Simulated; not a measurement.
# Molecular dynamics of Na2SO4

Input file:

```yaml
crystal:
  lattice:
    - [9.627013, 0.0, 0.0]
    - [0.0, 7.071304, 0.0]
    - [0.0, 0.0, 5.299857]
  atoms:
    - { symbol: Na, position: [0.5, 0.0, 0.0] }
    - { symbol: Na, position: [0.0, 0.0, 0.5] }
    - { symbol: Na, position: [0.5, 0.5, 0.0] }
    - { symbol: Na, position: [0.0, 0.5, 0.5] }
    - { symbol: Na, position: [0.1433753, 0.75, 0.019721] }
    - { symbol: Na, position: [0.3566247, 0.25, 0.519721] }
    - { symbol: Na, position: [0.8566247, 0.25, 0.980279] }
    - { symbol: Na, position: [0.6433753, 0.75, 0.480279] }
    - { symbol: S, position: [0.8210234, 0.75, 0.9874698] }
    - { symbol: S, position: [0.6789766, 0.25, 0.4874698] }
    - { symbol: S, position: [0.1789766, 0.25, 0.0125302] }
    - { symbol: S, position: [0.3210234, 0.75, 0.5125302] }
    - { symbol: O, position: [0.6640623, 0.75, 0.9672645] }
    - { symbol: O, position: [0.8359377, 0.25, 0.4672645] }
    - { symbol: O, position: [0.3359377, 0.25, 0.0327355] }
    - { symbol: O, position: [0.1640623, 0.75, 0.5327355] }
    - { symbol: O, position: [0.8650148, 0.75, 0.2613572] }
    - { symbol: O, position: [0.6349852, 0.25, 0.7613571] }
    - { symbol: O, position: [0.1349852, 0.25, 0.7386428] }
    - { symbol: O, position: [0.3650148, 0.75, 0.2386428] }
    - { symbol: O, position: [0.8770749, 0.9231925, 0.8595924] }
    - { symbol: O, position: [0.6229251, 0.0768075, 0.3595924] }
    - { symbol: O, position: [0.1229251, 0.4231925, 0.1404076] }
    - { symbol: O, position: [0.3770749, 0.5768075, 0.6404076] }
    - { symbol: O, position: [0.1229251, 0.0768075, 0.1404076] }
    - { symbol: O, position: [0.3770749, 0.9231925, 0.6404076] }
    - { symbol: O, position: [0.8770749, 0.5768075, 0.8595924] }
    - { symbol: O, position: [0.6229251, 0.4231925, 0.3595924] }
basis:
  ecutwfc: 420.0
kpoints:
  mp_grid: { grid: [1, 1, 2] }
hamiltonian:
  xc: pbe
scf:
  occupations: { method: fermi_dirac, width: 0.05 }
  lower_state_search: "off"
md:
  timestep: 1
  n_steps: 220
  ensemble: nvt_langevin
  temperature: 500.0
  initial_velocities: maxwell_boltzmann
  seed: 683544
  friction: 0.005
```

Run as:

```bash
$ dft run input.yaml --threads 1 --pin off --max-ram 3072MiB --backend cpu --events-out ev --progress --plain --runs-dir out
```

It starts from an unrelaxed structure (largest force component 0.49 eV/Å).

Output, in part (step lines):

```
md step     0: t =     0.00 fs  T =   482.1 K  F+E_penalty+E_count = -24588.92999579 eV  E_kin = 1.745010 eV  (8 SCF iters)
md step     1: t =     1.00 fs  T =   461.2 K  F+E_penalty+E_count = -24588.90799001 eV  E_kin = 1.669359 eV  (8 SCF iters)
md step     2: t =     2.00 fs  T =   448.1 K  F+E_penalty+E_count = -24588.85233625 eV  E_kin = 1.621787 eV  (8 SCF iters)
md step     3: t =     3.00 fs  T =   425.8 K  F+E_penalty+E_count = -24588.77025413 eV  E_kin = 1.541085 eV  (8 SCF iters)
md step     4: t =     4.00 fs  T =   400.9 K  F+E_penalty+E_count = -24588.67068284 eV  E_kin = 1.450790 eV  (7 SCF iters)
md step     5: t =     5.00 fs  T =   369.3 K  F+E_penalty+E_count = -24588.56342213 eV  E_kin = 1.336588 eV  (6 SCF iters)
md step     6: t =     6.00 fs  T =   356.5 K  F+E_penalty+E_count = -24588.46133112 eV  E_kin = 1.290428 eV  (5 SCF iters)
md step     7: t =     7.00 fs  T =   330.2 K  F+E_penalty+E_count = -24588.37320412 eV  E_kin = 1.195080 eV  (5 SCF iters)
[... lines left out ...]
md step   220: t =   220.00 fs  T =   631.1 K  F+E_penalty+E_count = -24587.27049276 eV  E_kin = 2.283950 eV  (8 SCF iters)
```

The steps, from the saved trajectory:

| time (fs) | T (K) | potential energy less start (eV) |
| --- | --- | --- |
| 0.0 | 482 | 0.000 |
| 7.0 | 330 | 0.557 |
| 14.0 | 353 | 0.762 |
| 21.0 | 208 | 1.168 |
| 28.0 | 314 | 0.989 |
| 35.0 | 330 | 1.069 |
| 42.0 | 297 | 1.209 |
| 49.0 | 343 | 1.215 |
| 56.0 | 286 | 1.456 |
| 63.0 | 325 | 1.350 |
| 70.0 | 307 | 1.460 |
| 77.0 | 523 | 0.941 |
| 84.0 | 433 | 1.243 |
| 91.0 | 433 | 1.296 |
| 98.0 | 374 | 1.503 |
| 105.0 | 433 | 1.335 |
| 112.0 | 505 | 1.227 |
| 119.0 | 472 | 1.472 |
| 126.0 | 514 | 1.358 |
| 133.0 | 440 | 1.758 |
| 140.0 | 509 | 1.606 |
| 147.0 | 482 | 1.850 |
| 154.0 | 544 | 1.662 |
| 161.0 | 508 | 1.854 |
| 168.0 | 476 | 1.899 |
| 175.0 | 444 | 2.178 |
| 182.0 | 445 | 2.306 |
| 189.0 | 459 | 2.277 |
| 196.0 | 430 | 2.538 |
| 203.0 | 573 | 2.168 |
| 210.0 | 545 | 2.316 |
| 217.0 | 639 | 1.586 |

The run went to its last step. A run of 0.22 ps of so small a system gives no equilibrium averages. Limits of this set-up: coarse k mesh.

Mean squared displacements from the first frame to the last, about the centre of mass: Na 0.05 Å², S 0.04 Å², O 0.11 Å².

Last frame:

```xyz
28
Lattice="9.6270 0.0000 0.0000 0.0000 7.0713 0.0000 0.0000 0.0000 5.2999" Properties=species:S:1:pos:R:3
Na 4.509 -0.033 -0.255
Na -0.090 -0.019 2.353
Na 4.939 3.481 -0.292
Na 0.165 3.428 2.615
Na 1.498 5.358 -0.189
Na 3.385 1.768 2.541
Na 8.087 1.578 5.117
Na 6.231 4.954 2.368
S 7.873 5.300 4.929
S 6.484 1.446 2.393
S 1.501 1.813 -0.244
S 2.954 5.388 2.446
O 6.339 5.239 4.933
O 7.957 1.620 2.433
O 3.009 2.110 -0.155
O 1.478 5.082 2.205
O 8.255 5.271 1.034
O 5.972 1.258 3.842
O 1.281 1.597 3.643
O 3.596 5.615 1.129
O 8.507 6.458 4.338
O 6.048 0.184 1.704
O 0.749 3.084 0.140
O 3.628 4.233 3.171
O 1.110 0.639 0.576
O 3.022 6.638 3.305
O 8.309 4.053 4.177
O 5.952 2.631 1.757
```

Time of the run: 17 min on 1 thread of Arm Neoverse V1, on a shared host, peak memory 0.62 GiB.
